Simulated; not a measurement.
# Nb: response to strain

Aim: deform Nb (zz strain of -2 %) and compute stress, forces and field gradients with LAPW, PAW and all-electron datasets made for the crystal.

Method: DFT PBE, scalar-relativistic.

## Step 1: The system as given

It takes space group Fm-3m (No. 225, cubic). Conventional cell: a = 4.230 Å, b = 4.230 Å, c = 4.230 Å, α = 90.00°, β = 90.00°, γ = 90.00°. Nb (site symmetry m-3m) is surrounded by 12 Nb at 2.99 Å.

As a file:

```
Nb
1.0
     0.00000    2.11500    2.11500
     2.11500    0.00000    2.11500
     2.11500    2.11500    0.00000
Nb
1
Direct
  0.00000 0.00000 0.00000
```

## Step 2: After the deformation

Space group Fm-3m before, I4/mmm after.

## Step 3: All-electron LAPW

Input file input.yaml:

```yaml
crystal:
  lattice:
    - [0.0, 2.115, 2.0727]
    - [2.115, 0.0, 2.0727]
    - [2.115, 2.115, 0.0]
  atoms:
    - { symbol: Nb, position: [0.0, 0.0, 0.0] }
kpoints:
  mp_grid: { grid: [13, 13, 13] }
  band_path:
    path:
      - [0.0, 0.0, 0.0]
      - [0.0, 0.5, 0.5]
      - [0.25, 0.75, 0.5]
      - [0.0, 0.5, 0.0]
      - [0.0, 0.0, 0.0]
      - [0.5, 0.5, 0.0]
      - [0.3801541025, 0.6198458975, 0.0]
      - [-0.3801541025, 0.3801541025, 0.0]
      - [0.0, 0.0, 0.0]
    npoints: 5
scf:
  occupations: { method: fermi_dirac, width: 0.08 }
hamiltonian:
  xc: pbe
  pseudopotentials: { kind: all_electron, lapw: { basis_error: 0.00025 } }
output:
  forces: true
  stress: true
  eigenvalues: true
```

The run is started by

```sh
$ dft run input.yaml --threads 1 --pin off --max-ram 3072MiB --backend cpu --events-out ev --progress --plain --runs-dir out
```

The program printed, shortened:

```text
LAPW: plane waves up to 7.876 Å⁻¹, error target 2.5e-4 eV per atom; small_component_spin mean_spin; Nb in spheres of 1.481 Å, 29 of its electrons in bands, Dirac shells []
[...]
Pseudopotentials: kind: all_electron
Pseudopotential: Nb, LAPW, valence charge 29, Koelling and Harmon's equation, gaussian nucleus
Functional definition: PBE
[...]
Crystal: 1 atoms, lattice volume = 18.543 Å³
Basis set: ecut = 236.310840561565 eV, 169 PW (Γ), exchange–correlation at level 2
Bands: 19, of which v1, the nominal top of the filled ones, is band 15 counted from 1 (14 counted from 0)
Symmetry: 16 space group operations
Space group: I4/mmm (ITA 139), of the structure as read, at distance tolerance 2.6e-5 Å
k-points: 196 of 2197
[...]
SCF iter   1: F=—  HF=-103945.884091 eV  |F-HF|=—  |Δ(HF+E_count)|=         —  Δρ=3.94e-2  dr2=1.82e-1  ethr=6.23e-4  ⟨swp⟩=2.6  Hψ=23013  notcnv=0
[...]
the basis was enlarged: its passes take 799.1 KiB over the memory plan, 1 of 1 planned eigensolver slots
[...]
SCF iter   6: F=-103945.413312 eV  HF=-103945.413312 eV  |F-HF|=7.57e-10  |Δ(HF+E_count)|=   2.01e-7  Δρ=1.61e-6  dr2=2.73e-10  ethr=1.12e-9  ⟨swp⟩=3.0  Hψ=11130  notcnv=0
[...]
NSCF: frozen V_eff on 41 k-points
SCF converged after 6 iterations
Free energy (F): -103945.413312 eV
[...]
E sigma→0 (E₀):  -103945.397039 eV
Entropy (-TS):   -0.032546 eV (-32.546 meV/atom)
Fermi energy:    19.620643 eV
[...]
--- Forces (eV/Å), atoms counted from 1 ---
  atom   1  Nb    -0.00000000     0.00000000     0.00000000
[...]
--- Stress (GPa, compression-positive) ---
        4.074811       0.000000       0.000000
        0.000000       4.074811       0.000000
        0.000000       0.000000      -1.689079
  P = ⅓ Tr σ = 2.1535 GPa (21.535 kbar)
--- Band table (eV; the first three rows and the last of 196) ---
  k-point 0: bands = ["-323.2726", "-323.2692", "-323.2692", "-172.8633", "-172.8576", "-172.8467", "-172.8465", "-172.8465", "-35.1122", "-10.4924", "-10.4924", "-10.4911", "13.4191", "19.6537", "19.6537", "19.8907", "22.2084", "22.5227", "31.4119"]
[...]
```

Wall time 12 s (1 thread of Intel Xeon Platinum 8488C (Sapphire Rapids), shared host); peak memory 0.41 GiB.

Result: pressure 2.15 GPa; no gap.

## Step 4: PAW on the default files

Input file input.yaml:

```yaml
crystal:
  lattice:
    - [0.0, 2.115, 2.0727]
    - [2.115, 0.0, 2.0727]
    - [2.115, 2.115, 0.0]
  atoms:
    - { symbol: Nb, position: [0.0, 0.0, 0.0] }
kpoints:
  mp_grid: { grid: [13, 13, 13] }
scf:
  occupations: { method: fermi_dirac, width: 0.08 }
hamiltonian:
  xc: pbe
  pseudopotentials: { kind: paw }
output:
  forces: true
  stress: true
  eigenvalues: true
  efg: { contact_densities: true }
```

The run is started by

```sh
$ dft run input.yaml --threads 1 --pin off --max-ram 3072MiB --backend cpu --events-out ev --progress --plain --runs-dir out
```

The program printed, shortened:

```text
Nb: output.efg is read without spin–orbit coupling, which moves field gradients at and beside such atoms by some per cent and up to a factor of two; PAW files take it under magnetization.noncollinear and magnetization.spin_orbit
[...]
Pseudopotentials: kind: paw
Pseudopotential: Nb, paw, valence charge 13, recommended cutoff 420 eV (normal)
[... 1 set-up line as earlier in the session ...]
[...]
Crystal: 1 atoms, lattice volume = 18.543 Å³
Basis set: ecut = 420 eV, 339 PW (Γ), exchange–correlation on 40×40×40 points (8 copies of the dense FFT grid, shifted against one another)
Bands: 11, of which v1, the nominal top of the filled ones, is band 7 counted from 1 (6 counted from 0)
[... 2 set-up lines as earlier in the session ...]
k-points: 196 of 2197
[...]
SCF converged after 6 iterations
Free energy (F): -4551.978190 eV
[...]
E sigma→0 (E₀):  -4551.961901 eV
Entropy (-TS):   -0.032580 eV (-32.580 meV/atom)
Fermi energy:    17.529559 eV
[...]
--- Forces (eV/Å), atoms counted from 1 ---
  atom   1  Nb     0.00000000     0.00000000     0.00000000
[...]
--- Stress (GPa, compression-positive) ---
        4.087007       0.000000       0.000000
        0.000000       4.087007      -0.000000
        0.000000      -0.000000      -1.683437
  P = ⅓ Tr σ = 2.1635 GPa (21.635 kbar)
--- PAW observables at the nuclei: V_zz in 10²¹ V/m², potentials from the cell's mean, atoms counted from 1 ---
  atom   1  Nb V_zz =    +1.279457   η = 0.0000   by run symmetry: allowed
            electrostatic potential = -6144.300932 V   contact ρ = 540928.294623 e/Å³
--- Band table (eV; the first three rows and the last of 196) ---
  k-point 0: bands = ["-37.2035", "-12.5843", "-12.5843", "-12.5832", "11.3278", "17.5616", "17.5616", "17.7986", "20.1161", "20.4303", "29.3222"]
[...]
```

It took 2.5 s on 1 thread of Intel Xeon Platinum 8488C (Sapphire Rapids), shared host; peak memory 0.4 GiB.

Read from it: pressure 2.16 GPa; no gap; Vzz Nb 1.28 (η = 0.00) (10²¹ V/m²).

## Step 5: Datasets made for this crystal

Edit input.yaml of step 4 so:

```diff
@@ -13,3 +13,3 @@
   xc: pbe
-  pseudopotentials: { kind: paw }
+  pseudopotentials: { kind: all_electron, datasets: crystal }
 output:
```

The run is started by

```sh
$ dft run input.yaml --threads 1 --pin off --max-ram 3072MiB --backend cpu --events-out ev --progress --plain --runs-dir out
```

The program printed, shortened:

```text
[...]
Nb: output.efg is read without spin–orbit coupling, which moves field gradients at and beside such atoms by some per cent and up to a factor of two; PAW files take it under magnetization.noncollinear and magnetization.spin_orbit
[...]
[... 1 set-up line as earlier in the session ...]
Pseudopotential: Nb, paw, valence charge 13, recommended cutoff 240 eV (normal), Koelling and Harmon's equation, gaussian nucleus
[... 1 set-up line as earlier in the session ...]
[...]
Crystal: 1 atoms, lattice volume = 18.543 Å³
Basis set: ecut = 240 eV, 169 PW (Γ), exchange–correlation on 30×30×32 points (8 copies of the dense FFT grid, shifted against one another)
Bands: 11, of which v1, the nominal top of the filled ones, is band 7 counted from 1 (6 counted from 0)
[... 2 set-up lines as earlier in the session ...]
k-points: 196 of 2197
[...]
In the spheres:  the bands' charges fall short by 5.1e-7 e at most (sound up to 1e-3)
Fermi energy:    19.620704 eV
[...]
  The terms above E_closure are by the made datasets' own strengths, without shells solved beside the bands.
--- Forces (eV/Å), atoms counted from 1 ---
  atom   1  Nb    -0.00000000     0.00000000     0.00000000
[...]
--- Stress (GPa, compression-positive) ---
        4.077900       0.000000       0.000000
        0.000000       4.077900       0.000000
        0.000000      -0.000000      -1.684824
  P = ⅓ Tr σ = 2.1570 GPa (21.570 kbar)
--- PAW observables at the nuclei: V_zz in 10²¹ V/m², potentials from the cell's mean, atoms counted from 1 ---
  atom   1  Nb V_zz =    +1.290558   η = 0.0000   by run symmetry: allowed
            electrostatic potential = -6144.369223 V   contact ρ = 540988.327188 e/Å³
--- Band table (eV; the first three rows and the last of 196) ---
  k-point 0: bands = ["-35.1121", "-10.4923", "-10.4923", "-10.4910", "13.4192", "19.6538", "19.6538", "19.8909", "22.2085"]
[...]
```

It took 5.6 s on 1 thread of Intel Xeon Platinum 8488C (Sapphire Rapids), shared host; peak memory 0.38 GiB.

Read from it: pressure 2.16 GPa; no gap; Vzz Nb 1.29 (η = 0.00) (10²¹ V/m²).

## Step 6: Side by side

Stress (GPa, compression positive):

```tsv
method	xx	yy	zz	yz	xz	xy
LAPW	4.07	4.07	-1.69	0.00	0.00	0.00
PAW	4.09	4.09	-1.68	0.00	0.00	0.00
crystal datasets	4.08	4.08	-1.68	0.00	0.00	0.00
```

```
          method  pressure (GPa)  Vzz Nb (10²¹ V/m²)  SCF cycles, all passes
            LAPW            2.15                   –                       6
             PAW            2.16                1.28                       6
crystal datasets            2.16                1.29                       7
```

## Step 7: Summary of results

| quantity | value |
| --- | --- |
| pressure | LAPW 2.15, PAW 2.16, crystal datasets 2.16 GPa |
| largest shear or deviatoric stress (LAPW) | 3.84 GPa |

The largest part of the stress beyond the pressure is 3.84 GPa in size, in the zz component. No run of the undeformed cell stands beside it, so the pressure holds what the given cell had before the change. PAW: stress within 0.01 GPa of LAPW. Crystal datasets: stress within 0.01 GPa of LAPW.
